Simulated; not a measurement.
**Ionising plutonium step by step, Pu⁴⁸⁺ to Pu⁷¹⁺**

The task here is to estimate one member of a computed series from the others.

The numbers are computed with a radial shooting solver on a logarithmic mesh, Libxc functionals (Dirac Kohn-Sham, BLYP, spin-unpolarised, spherical densities, finite nucleus; open shells fill j = l - 1/2 first), except any that are marked as measured or tabulated.

## The system

| Quantity | Value |
| --- | --- |
| element | plutonium (Z = 94) |
| charges | 48 to 71 |
| first configuration | [Kr] 4d10 |
| last configuration | [Ar] 3d5 |

The first run:

Settings of this run:

```text
Z 94
configuration [Kr] 4d10
relativity Dirac
functional b88,lyp
spin unpolarised
j_filling energy
nucleus finite rms 5.8948 fm
c 137.035999084
```

Among the steps run: Pu⁴⁸⁺, [Kr] 4d10.

One of the session's tables, all rows but one given; the rest of the session is left out.

Radial moments (bohr):

| level | <r> | outermost maximum (interpolated) | 90 % within | nodes |
| --- | --- | --- | --- | --- |
| 3p3/2 | ? | ? | ? | ? |
| 3d3/2 | 0.1300 | 0.108 | 0.202 | 0 |
| 3d5/2 | 0.1353 | 0.112 | 0.208 | 0 |
| 4s1/2 | 0.2912 | 0.285 | 0.414 | 3 |
| 4p1/2 | 0.2867 | 0.280 | 0.412 | 2 |
| 4p3/2 | 0.3154 | 0.310 | 0.451 | 2 |
| 4d3/2 | 0.3037 | 0.293 | 0.444 | 1 |
| 4d5/2 | 0.3115 | 0.301 | 0.454 | 1 |

**Question.** Estimate the row for 3p3/2.

**Answer.** <r>: 0.1510; outermost maximum (interpolated): 0.140; 90 % within: 0.226; nodes: 1. In the column «<r>» it lies between 3d5/2 (0.1353) and 4p1/2 (0.2867).

Limits of these values: Spin polarisation and multiplet splitting are left out, so open shells lie too high by an amount that depends on their filling.

Run times: 24 timed runs behind this took 0.07 to 0.11 s of wall time each (median 0.09 s), on one thread (processor not recorded).
